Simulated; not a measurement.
# An interface of SrTiO3 on Ge, part 4 of 4

The task, for Ge: strain SrTiO3 to the base's plane, then build the interface, and read its line-up and energy.

DFT r2SCAN, scalar-relativistic, plane waves, PAW. Earlier steps stand in the parts before.

**8. Relaxing the stack**

Input file input.yaml:

```yaml
crystal:
  lattice:
    - [4.0127279012, 0.0, 0.0]
    - [0.0, 4.0127279012, 0.0]
    - [0.0, 0.0, 18.2653302591]
  atoms:
    - { symbol: Ge, position: [0.5, 0.0, 0.0273742655] }
    - { symbol: Ge, position: [-0.5, -0.5, 0.1050467486] }
    - { symbol: Ge, position: [0.0, -0.5, 0.1827192316] }
    - { symbol: Ge, position: [-1.0, -1.0, 0.2603917147] }
    - { symbol: Ge, position: [-0.5, -1.0, 0.3380641977] }
    - { symbol: Ge, position: [-1.5, -1.5, 0.4157366808] }
    - { symbol: Ti, position: [-1.5, -1.5, 0.5734124501] }
    - { symbol: O, position: [-2.0, -1.5, 0.5734124501] }
    - { symbol: O, position: [-1.5, -2.0, 0.5734124501] }
    - { symbol: Sr, position: [-2.0, -2.0, 0.6787442892] }
    - { symbol: O, position: [-1.5, -1.5, 0.6787442892] }
    - { symbol: Ti, position: [-1.5, -1.5, 0.7840761283] }
    - { symbol: O, position: [-2.0, -1.5, 0.7840761283] }
    - { symbol: O, position: [-1.5, -2.0, 0.7840761283] }
    - { symbol: Sr, position: [-2.0, -2.0, 0.8894079674] }
    - { symbol: O, position: [-1.5, -1.5, 0.8894079674] }
basis:
  ecutwfc: 500
kpoints:
  mp_grid: { grid: [9, 9, 2] }
hamiltonian:
  xc: r2scan
scf:
  occupations: { method: gaussian, width: 0.05 }
output:
  forces: true
  stress: true
  eigenvalues: true
  populations: true
  write_density: true
  write_potential: true
  elf: true
  volumetric_format: npy
relax:
  adjacent_minimum: "off"
  f_tol: 0.02
  max_steps: 70
  cell: { fix: [a, b, gamma, alpha, beta], stress_tol: 0.15 }
```

The run is started by

```
$ dft run input.yaml --threads 8 --pin off --max-ram 20480MiB --backend cpu --events-out ev --progress --plain --runs-dir out
```

Standard output:

```text
Warning: RAYON_NUM_THREADS=8 ignored (pool sized by the plan → 8); use --threads N
Engine: dft, x86_64-unknown-linux-gnu
Pseudopotentials: kind: paw
Pseudopotential: Ge, paw, valence charge 14, recommended cutoff 500 eV (meta_gga), Ge.paw
Pseudopotential: Ti, paw, valence charge 12, recommended cutoff 500 eV (meta_gga), Ti.paw
Pseudopotential: O, paw, valence charge 6, recommended cutoff 500 eV (meta_gga), O.paw
Pseudopotential: Sr, paw, valence charge 10, recommended cutoff 500 eV (meta_gga), Sr.paw
Functional definition: r2SCAN
  parameter k0 = 0.174
  parameter k1 = 0.065
  parameter a1 = 4.9479
  exchange = r2scan_x(k0 = k0, k1 = k1, a1 = a1)
  correlation = r2scan_c
Crystal: 16 atoms, lattice volume = 294.108 Å³
Basis set: ecut = 500 eV, 7531 PW (Γ), exchange–correlation on 120×120×540 points (64 copies of the dense FFT grid, shifted against one another)
Bands: 99, of which v1, the nominal top of the filled ones, is band 82 counted from 1 (81 counted from 0)
Symmetry: 4 space group operations
Space group: Pmm2 (ITA 25), of the structure as read, at distance tolerance 6.7e-5 Å
k-points: 50 of 162
Non-local potential: Ge, projectors of the file, l = 0: 2, l = 1: 2, l = 2: 3, l = 3: 1
Non-local potential: Ti, projectors of the file, l = 0: 3, l = 1: 2, l = 2: 3, l = 3: 1
Non-local potential: O, projectors of the file, l = 0: 2, l = 1: 2, l = 2: 1
Non-local potential: Sr, projectors of the file, l = 0: 3, l = 1: 2, l = 2: 2
PAW form: soft (Blöchl's): semilocal exchange-correlation on the pseudo side does not see the compensation charge
PAW frozen core: Ge, regenerated for the run's functional (the file was generated under x = pbe(κ = 0.804, μ = 0.2195149727645171), c = pbe(β = 0.06672455060314922))
PAW frozen core: Ti, regenerated for the run's functional (the file was generated under x = pbe(κ = 0.804, μ = 0.2195149727645171), c = pbe(β = 0.06672455060314922))
PAW frozen core: O, regenerated for the run's functional (the file was generated under x = pbe(κ = 0.804, μ = 0.2195149727645171), c = pbe(β = 0.06672455060314922))
PAW frozen core: Sr, regenerated for the run's functional (the file was generated under x = pbe(κ = 0.804, μ = 0.2195149727645171), c = pbe(β = 0.06672455060314922))
PAW one-centre angular grid: Ge, 590 points (default); XC on 160 Gauss nodes
PAW one-centre angular grid: Ti, 590 points (default); XC on 160 Gauss nodes
PAW one-centre angular grid: O, 302 points (default); XC on 160 Gauss nodes
PAW one-centre angular grid: Sr, 302 points (default); XC on 160 Gauss nodes
Initial density: superposition of atomic densities (neutral atoms: chi_scale 0, normalization atom), corrected by the library's trained network
Initial wavefunctions: pseudopotential atomic-orbital guess
Functional: x = r2scan, c = r2scan; τ floored in thin density (d = 2e-4 eV/Å³)
SCF iter   1: F=—  HF=-41360.936928 eV  |F-HF|=—  |Δ(HF+E_count)|=         —  Δρ=1.62e-2  dr2=1.54e0  dr2_τ=4.80e-1  ethr=1.77e-3  ⟨swp⟩=6.7  Hψ=21635  notcnv=0  defer=96
preconditioner: auto → LDOS  [metal: Δε(μ)=0.011 eV  Ē_g=18.374 eV  σ=0.050 eV  W_gap=0.13  n_scr=86 (ndim 8)  ℏωp=26.0 eV  f_vac=0.069  D(μ)=4.78/eV (n_scr^D=28)  β→1.0]
SCF iter   2: F=—  HF=-41362.162121 eV  |F-HF|=—  |Δ(HF+E_count)|=    1.23e0  Δρ=4.98e-2  dr2=9.39e0  dr2_τ=5.58e-1  ethr=9.38e-4  ⟨swp⟩=3.5  Hψ=10512  notcnv=0  defer=487  recentre
SCF iter   3: F=—  HF=-41361.086085 eV  |F-HF|=—  |Δ(HF+E_count)|=    1.08e0  Δρ=8.58e-3  dr2=5.22e-1  dr2_τ=8.59e-3  ethr=9.38e-4  ⟨swp⟩=4.1  Hψ=12923  notcnv=0  defer=522
SCF iter   4: F=—  HF=-41361.032627 eV  |F-HF|=—  |Δ(HF+E_count)|=   5.35e-2  Δρ=3.18e-3  dr2=1.03e-1  dr2_τ=2.61e-3  ethr=3.18e-4  ⟨swp⟩=2.2  Hψ=5970  notcnv=0  defer=516
SCF iter   5: F=—  HF=-41361.024305 eV  |F-HF|=—  |Δ(HF+E_count)|=   8.32e-3  Δρ=1.80e-3  dr2=3.25e-2  dr2_τ=5.07e-4  ethr=6.29e-5  ⟨swp⟩=2.0  Hψ=6212  notcnv=0  defer=516
SCF iter   6: F=—  HF=-41361.023588 eV  |F-HF|=—  |Δ(HF+E_count)|=   7.17e-4  Δρ=1.46e-3  dr2=1.23e-2  dr2_τ=3.23e-4  ethr=1.98e-5  ⟨swp⟩=2.1  Hψ=5939  notcnv=0  defer=513
SCF iter   7: F=—  HF=-41361.022863 eV  |F-HF|=—  |Δ(HF+E_count)|=   7.25e-4  Δρ=5.22e-4  dr2=1.12e-3  dr2_τ=9.39e-5  ethr=7.48e-6  ⟨swp⟩=2.0  Hψ=5869  notcnv=0  defer=513
SCF iter   8: F=—  HF=-41361.022779 eV  |F-HF|=—  |Δ(HF+E_count)|=   8.35e-5  Δρ=2.04e-4  dr2=2.01e-4  dr2_τ=6.34e-6  ethr=6.83e-7  ⟨swp⟩=2.0  Hψ=5514  notcnv=0  defer=513
SCF iter   9: F=—  HF=-41361.022798 eV  |F-HF|=—  |Δ(HF+E_count)|=   1.91e-5  Δρ=8.08e-5  dr2=6.63e-5  dr2_τ=1.15e-6  ethr=1.23e-7  ⟨swp⟩=2.0  Hψ=5910  notcnv=0  defer=513
SCF iter  10: F=—  HF=-41361.022798 eV  |F-HF|=—  |Δ(HF+E_count)|=   2.59e-7  Δρ=5.09e-5  dr2=1.62e-5  dr2_τ=7.60e-7  ethr=4.04e-8  ⟨swp⟩=2.0  Hψ=5972  notcnv=0  defer=508
SCF iter  11: F=—  HF=-41361.022797 eV  |F-HF|=—  |Δ(HF+E_count)|=   1.24e-6  Δρ=2.96e-5  dr2=4.76e-6  dr2_τ=2.97e-7  ethr=9.87e-9  ⟨swp⟩=2.0  Hψ=6481  notcnv=0  defer=508
SCF iter  12: F=—  HF=-41361.022796 eV  |F-HF|=—  |Δ(HF+E_count)|=   5.80e-7  Δρ=7.51e-6  dr2=1.01e-6  dr2_τ=1.80e-8  ethr=2.90e-9  ⟨swp⟩=2.0  Hψ=6215  notcnv=0  defer=508
SCF iter  13: F=—  HF=-41361.022796 eV  |F-HF|=—  |Δ(HF+E_count)|=   1.99e-8  Δρ=4.02e-6  dr2=1.45e-7  dr2_τ=4.55e-9  ethr=6.18e-10  ⟨swp⟩=2.0  Hψ=4959  notcnv=0  defer=508
SCF iter  14: F=-41361.022796 eV  HF=-41361.022796 eV  |F-HF|=1.97e-8  |Δ(HF+E_count)|=   1.38e-8  Δρ=2.05e-6  dr2=2.31e-8  dr2_τ=7.95e-10  ethr=6.10e-11  ⟨swp⟩=16.9  Hψ=38883  notcnv=0
SCF 1 converged in 14 iterations: F = -41361.022796 eV  dr2 = 2.31e-8
relax step   1: F+E_penalty+E_count = -41361.02279624 eV  Δ(F+E_penalty+E_count) = +0.000e0 eV  max|allowed force component| = 1.929e0 eV/Å  Δτ_max = 0.0000 Å  P = -4.988 GPa  Ω = 294.108 Å³  fix = [a, b, alpha, beta, gamma]  reactions: a -7.289, b -6.740 GPa  (14 SCF iters, dr2 threshold 1.00e-7 eV, accepted)
[... from here on, the SCF cycles and remarks between the steps are left out ...]
relax step   2: F+E_penalty+E_count = -41361.34161864 eV  Δ(F+E_penalty+E_count) = -3.188e-1 eV  max|allowed force component| = 1.411e0 eV/Å  Δτ_max = 0.1974 Å  P = -4.389 GPa  Ω = 294.019 Å³  energy of the carried Pulay correction = +2.914e-5 eV  fix = [a, b, alpha, beta, gamma]  reactions: a -6.820, b -5.641 GPa  (13 SCF iters, dr2 threshold 1.60e-6 eV, accepted)
relax step   3: F+E_penalty+E_count = -41361.50535621 eV  Δ(F+E_penalty+E_count) = -1.637e-1 eV  max|allowed force component| = 8.106e-1 eV/Å  Δτ_max = 0.1614 Å  P = -3.352 GPa  Ω = 296.447 Å³  energy of the carried Pulay correction = -7.657e-4 eV  fix = [a, b, alpha, beta, gamma]  reactions: a -6.181, b -4.904 GPa  (12 SCF iters, dr2 threshold 1.60e-6 eV, accepted)
relax step   4: F+E_penalty+E_count = -41361.50538952 eV  Δ(F+E_penalty+E_count) = -3.331e-5 eV  max|allowed force component| = 5.781e-1 eV/Å  Δτ_max = 0.1360 Å  P = -4.365 GPa  Ω = 301.597 Å³  energy of the carried Pulay correction = -2.431e-3 eV  fix = [a, b, alpha, beta, gamma]  reactions: a -6.421, b -5.354 GPa  (13 SCF iters, dr2 threshold 1.60e-6 eV, accepted)
relax step   5: F+E_penalty+E_count = -41361.56239179 eV  Δ(F+E_penalty+E_count) = -5.700e-2 eV  max|allowed force component| = 2.679e-1 eV/Å  Δτ_max = 0.0710 Å  P = -3.979 GPa  Ω = 299.587 Å³  energy of the carried Pulay correction = -1.784e-3 eV  fix = [a, b, alpha, beta, gamma]  reactions: a -6.372, b -5.144 GPa  (12 SCF iters, dr2 threshold 1.60e-6 eV, accepted)
relax step   6: F+E_penalty+E_count = -41361.56606103 eV  Δ(F+E_penalty+E_count) = -3.669e-3 eV  max|allowed force component| = 1.227e-1 eV/Å  Δτ_max = 0.0198 Å  P = -3.786 GPa  Ω = 299.274 Å³  energy of the carried Pulay correction = -1.683e-3 eV  fix = [a, b, alpha, beta, gamma]  reactions: a -6.299, b -5.070 GPa  (8 SCF iters, dr2 threshold 1.60e-6 eV, accepted)
relax step   7: F+E_penalty+E_count = -41361.56662961 eV  Δ(F+E_penalty+E_count) = -5.686e-4 eV  max|allowed force component| = 1.857e-2 eV/Å  Δτ_max = 0.0040 Å  P = -3.776 GPa  Ω = 299.424 Å³  energy of the carried Pulay correction = -1.732e-3 eV  fix = [a, b, alpha, beta, gamma]  reactions: a -6.280, b -5.054 GPa  (7 SCF iters, dr2 threshold 9.41e-7 eV, accepted)
relax step   8: F+E_penalty+E_count = -41361.56853057 eV  Δ(F+E_penalty+E_count) = -1.901e-3 eV  max|allowed force component| = 1.769e-2 eV/Å  Δτ_max = 0.0000 Å  P = -3.774 GPa  Ω = 299.424 Å³  fix = [a, b, alpha, beta, gamma]  reactions: a -6.280, b -5.054 GPa  stress off target by 1.16e-2 GPa on what of the cell is left free  SCF on the basis re-selected at this cell (its energy is not comparable with the rows above)  (8 SCF iters)
basis re-selected at this cell: Δ(F+E_penalty+E_count) = -1.901e-3 eV, ΔP = +0.002 GPa vs the last step (what re-selecting the basis moved, of the pressure what is left beyond the Pulay correction that the steps carried, after the strain that the cell walked since its last selection, with what the two solves' SCF thresholds leave and, on support functions, any second-order correction that the steps lacked; it is no measure of the basis error at this ecutwfc). The dense FFT grid was sized anew with the basis: this SCF ran on 30×30×144 points, the steps before it on 30×30×135, so part of this shift can come from that change (see relax.cell in the input reference). This SCF's stress stands 1.16e-2 GPa from its target on what of the cell is left free (relax.cell.stress_tol is 1.50e-1 GPa) and its largest allowed force component is 1.77e-2 eV/Å (relax.f_tol is 2.00e-2 eV/Å): within both
SCF converged after 8 iterations
Free energy (F): -41361.568531 eV
Harris-Foulkes:  -41361.568531 eV  (|F-HF|=5.31e-10)
Internal energy: -41361.560816 eV  (E = F + TS)
E sigma→0 (E₀):  -41361.564673 eV
Entropy (-TS):   -0.007715 eV (-0.482 meV/atom)
Fermi energy:    6.855272 eV
--- Per-component energies (eV) ---
  E_band       = -1768.858499
  E_kinetic    = 2749.702008
  E_local      = -22906.298906  (includes V_loc(G=0)·N_el)
  E_nonlocal   = 3201.439870
  E_hartree    = 9670.715097
  E_xc         = -1369.461025
  E_vxc        = -1665.877368  (∫ρ·V_xc dr)
  E_paw        = -20693.391356  (= ΣΔE_a)
  E_vpaw       = -2591.484923  (= ΣTr[D̂ρ^β])
  E_aug_tail   = 0.006311  (compensation charges beyond the density's cutoff)
  E_vtau       = 102.225219  (kinetic-family band-sum trace: ∫τ·v_τ [+ j·A + Jᵃ·Aᵃ] dr)
  E_ewald      = -12006.767587
  E_core_change = -7.505227  (= ΣΔE_core)
  E_smearing   = -0.007715  (= −TS)
  E_closure    = -0.000000  (closes the sum)
  Σ components = -41361.568531   (vs F -41361.568531, Δ=0.00e0)
--- Forces (eV/Å), atoms counted from 1 ---
  atom   1  Ge     0.00000000     0.00000000     0.00119933
  atom   2  Ge     0.00000000     0.00000000     0.00187010
  atom   3  Ge     0.00000000     0.00000000     0.00136576
  atom   4  Ge     0.00000000     0.00000000    -0.00141843
  atom   5  Ge     0.00000000     0.00000000     0.00129143
  atom   6  Ge     0.00000000     0.00000000     0.00069462
  atom   7  Ti     0.00000000     0.00000000     0.01747216
  atom   8  O      0.00000000     0.00000000    -0.00384752
  atom   9  O      0.00000000     0.00000000     0.00061580
  atom  10  Sr     0.00000000     0.00000000    -0.00168565
  atom  11  O      0.00000000     0.00000000    -0.01677861
  atom  12  Ti     0.00000000     0.00000000    -0.01768260
  atom  13  O      0.00000000     0.00000000     0.00338402
  atom  14  O      0.00000000     0.00000000     0.00364327
  atom  15  Sr     0.00000000     0.00000000    -0.00296192
  atom  16  O      0.00000000     0.00000000     0.01295750
  max |Σ_I F_I| component: 1.19e-4 eV/Å
--- Stress (GPa, compression-positive) ---
       -6.280290       0.000000       0.000000
        0.000000      -5.053973       0.000000
        0.000000       0.000000       0.011568
  P = ⅓ Tr σ = -3.7742 GPa (-37.742 kbar)
--- Band table (eV; the first three rows and the last of 50) ---
  k-point 0: bands = ["-52.2775", "-52.2363", "-28.1050", "-27.6480", "-27.5206", "-27.4543", "-27.4497", "-27.3316", "-27.3193", "-27.3178", "-18.2452", "-18.2380", "-18.2114", "-18.1809", "-18.1779", "-18.1621", "-18.1587", "-18.1362", "-18.1209", "-18.0887", "-18.0594", "-18.0077", "-17.9971", "-17.9753", "-17.9274", "-17.8636", "-17.8498", "-17.8448", "-17.8388", "-17.8323", "-17.8290", "-17.7938", "-17.7853", "-17.7602", "-17.7568", "-17.6828", "-17.6645", "-17.6414", "-17.6122", "-17.5496", "-11.9800", "-11.4508", "-10.9949", "-10.9396", "-10.5024", "-10.4090", "-9.4263", "-9.4137", "-9.2393", "-8.7343", "-8.7256", "-8.3562", "-5.4960", "-4.3343", "-2.6560", "-0.3852", "2.0189", "2.5592", "3.3754", "3.3782", "3.9202", "3.9417", "3.9444", "4.3908", "4.4048", "4.4081", "4.5496", "4.6154", "4.6876", "4.7693", "4.8265", "4.8325", "5.5152", "5.5765", "5.6384", "5.6448", "5.6966", "5.8505", "6.1773", "6.1872", "6.7392", "7.4891", "8.4996", "8.5326", "8.6243", "8.6293", "8.9713", "9.3562", "9.3642", "9.4614", "9.6413", "9.6429", "9.6901", "10.2176", "10.3734", "10.7258", "10.9185", "11.1447", "11.5270"]
[... 3 lines left out ...]
--- Relaxed structure (7 steps of the walk, 7 accepted, 1 SCFs on fresh bases) ---
  F+E_penalty+E_count = -41361.56853057 eV   max|allowed force component| = 1.769e-2 eV/Å   (the final SCF, on the basis selected at the relaxed cell)
  cell:  # Å, volume = 299.4244 Å³
    - [4.0127279012, 0.0, 0.0]
    - [0.0, 4.0127279012, 0.0]
    - [0.0, 0.0, 18.595497500246715]
  atoms:
    - { symbol: Ge, position: [0.5, 0.0, 0.039591463975772526] }
    - { symbol: Ge, position: [-0.5, -0.5, 0.11592626685073083] }
    - { symbol: Ge, position: [0.0, -0.5, 0.19343799795843178] }
    - { symbol: Ge, position: [-1.0, -1.0, 0.26939876056048784] }
    - { symbol: Ge, position: [-0.5, -1.0, 0.3472403552902458] }
    - { symbol: Ge, position: [-1.5, -1.5, 0.42287408995880005] }
    - { symbol: Ti, position: [-1.5, -1.5, 0.5761189994370189] }
    - { symbol: O, position: [-2.0, -1.5, 0.5701511222273408] }
    - { symbol: O, position: [-1.5, -2.0, 0.5710439371379741] }
    - { symbol: Sr, position: [-2.0, -2.0, 0.6665006557886273] }
    - { symbol: O, position: [-1.5, -1.5, 0.6726709848457461] }
    - { symbol: Ti, position: [-1.5, -1.5, 0.7839514219692174] }
    - { symbol: O, position: [-2.0, -1.5, 0.7783023992543817] }
    - { symbol: O, position: [-1.5, -2.0, 0.778186440499652] }
    - { symbol: Sr, position: [-2.0, -2.0, 0.8715425961941864] }
    - { symbol: O, position: [-1.5, -1.5, 0.881165595351386] }
--- Löwdin populations: 16 sites ---
  site symbol       q [e]
     0     Ge     14.1091
     1     Ge     14.0005
     2     Ge     13.9506
     3     Ge     13.9431
     4     Ge     14.0241
     5     Ge     13.8724
     6     Ti     10.7157
     7      O      6.8462
     8      O      6.8586
     9     Sr      8.2557
    10      O      6.8087
    11     Ti     10.7210
    12      O      6.9625
    13      O      6.9629
    14     Sr      8.2726
    15      O      6.9140
  spilling = 0.004770 (of n_electrons = 164.000000)
```

Run time: 6.9 min. Hardware: 8 threads of Intel Xeon Platinum 8488C (Sapphire Rapids), shared host; peak memory 3.2 GiB.

Relaxation path:

```csv
step,E - E(step 1) (eV/cell),largest force component (eV/Å),pressure (GPa),volume (Å³)
1,0.0000,1.9287,-4.99,294.11
2,-0.3188,1.4115,-4.39,294.02
3,-0.4826,0.8106,-3.35,296.45
4,-0.4826,0.5781,-4.37,301.60
5,-0.5396,0.2679,-3.98,299.59
6,-0.5433,0.1227,-3.79,299.27
7,-0.5438,0.0186,-3.78,299.42
8,-0.5457,0.0177,-3.77,299.42
```

Step 1 is the start. Step 8 repeats the geometry before it on a plane-wave basis chosen anew for that cell, so its energy need not be comparable with the rows above.

|  | before | after | change |
| --- | --- | --- | --- |
| a (Å) | 4.013 | 4.013 | 0.0 % |
| b (Å) | 4.013 | 4.013 | 0.0 % |
| c (Å) | 18.265 | 18.595 | +1.8 % |
| volume (Å³/atom) | 18.38 | 18.71 | +1.8 % |
| shortest distance (Å) | 1.924 | 1.795 | -6.7 % |
| space group (0.01 Å) | Pmm2 | Pmm2 | same |

The run keeps the 4 symmetry operations of the start, so it could not have lowered the symmetry.

Plane-averaged electrostatic potential energy of an electron across the stack, counted from the Fermi level:

(z (Å), V (eV)): (0.00, 1.23), (0.26, -0.97), (0.77, -3.48), (1.03, -3.21), (1.55, -2.61), (1.81, -3.04), (2.32, -3.45), (2.58, -2.78), (3.10, -2.72), (3.36, -3.50), (3.62, -3.89), (4.13, -2.94), (4.39, -2.89), (4.91, -3.89), (5.17, -3.77), (5.68, -2.58), (5.94, -2.72), (6.46, -3.86), (6.72, -3.57), (7.23, -3.09), (7.49, -3.47), (7.75, -3.90), (8.26, -1.68), (8.52, 0.72), (9.04, 4.40), (9.30, 4.88), (9.81, 3.30), (10.07, -1.08), (10.59, -9.66), (10.85, -8.88), (11.11, -5.39), (11.62, -1.59), (11.88, -5.18), (12.40, -14.80), (12.66, -12.31), (13.17, -0.26), (13.43, 1.57), (13.95, -2.77), (14.20, -7.88), (14.72, -9.50), (14.98, -5.83), (15.24, -2.48), (15.75, -6.63), (16.01, -12.60), (16.53, -11.51), (16.79, -4.98), (17.30, 2.36), (17.56, 3.32), (18.08, 3.65), (18.34, 2.98)

By site:

```
atom  Löwdin electrons
 Ge1             14.11
 Ge2             14.00
 Ge3             13.95
 Ge4             13.94
 Ge5             14.02
 Ge6             13.87
 Ti7             10.72
  O8              6.85
  O9              6.86
Sr10              8.26
 O11              6.81
Ti12             10.72
 O13              6.96
 O14              6.96
Sr15              8.27
 O16              6.91
```

The Löwdin counts miss 0.78 of the 164 electrons, which the atomic orbitals do not span, so they are no charges.

Density in a lattice plane of the grid's cell (edges 4.01 and 18.60 Å, at 0.500 of the third edge), which holds Ge and Ti and O.

Ten even steps from ' ' (0.01 e/Å³) to '@' (44.28 e/Å³):
```
            
      ..    
            
      ..    
            
            
            
      ..    
      ..    
            
      ..    
      ..    
@@          
            
            
            
            
      ==    
##          
            
```
Columns run along the first of these edges and rows up along the second, over one cell in 6 and 20 even steps from the bottom left corner. Atoms in the plane (fractional): Ge at (0.00, 0.04), Ge at (0.50, 0.12), Ge at (0.00, 0.35), Ge at (0.50, 0.42), Ti at (0.50, 0.58), O at (0.00, 0.57), O at (0.50, 0.67), Ti at (0.50, 0.78), O at (0.00, 0.78), O at (0.50, 0.88).

ELF in the same plane.

Ten even steps from '0' (0.01) to '9' (0.81):
```
610301
029892
108980
885458
981718
009990
009890
973637
893839
213631
046264
485058
138483
442024
100000
001310
144244
484048
047574
564046
```
Columns run along the first of these edges and rows up along the second, over one cell in 6 and 20 even steps from the bottom left corner. Atoms in the plane (fractional): Ge at (0.00, 0.04), Ge at (0.50, 0.12), Ge at (0.00, 0.35), Ge at (0.50, 0.42), Ti at (0.50, 0.58), O at (0.00, 0.57), O at (0.50, 0.67), Ti at (0.50, 0.78), O at (0.00, 0.78), O at (0.50, 0.88).

Both are smooth fields of the valence electrons: close to the nuclei they are not physical.

The highest ELF values outside the cores: 0.85 beside O, off the lines to its neighbours, 0.6 Å from O; 0.83 in the shell around O, 0.6 Å from O; 0.83 beside Ge, off the lines to its neighbours, 1.3 Å from Ge.

The plane's vectors are held, so a pressure remains.

**9. Line-up and energies**

```
                                      quantity                      value
distance across the interface (one of the two)                     2.74 Å
  slope of the mean potential in base and film        -0.053, -0.157 eV/Å
                excess energy, both interfaces                  5.10 J/m²
                  gap of the stack on the mesh  none (metal or semimetal)
```

**10. What came out**

This closing draws on all 4 parts.

| quantity | value |
| --- | --- |
| strain of the film in the plane (xx, yy) | +2.7 %, +2.7 % |
| strain energy of the film | 20 meV/atom |
| excess energy, both interfaces (shift (0, 0)) | 5.10 J/m² |
| gap of the stack on the mesh (shift (0, 0)) | none (metal or semimetal) |

**Reading.** The running mean of the potential is not flat in the middle of the layers, so no offset or barrier is read from so thin a stack. Against the base's bulk and the strained film's bulk the cell costs 5.10 J/m² for its two interfaces. The final runs have no spin polarisation, so no magnetic state was tried and one may lie lower.

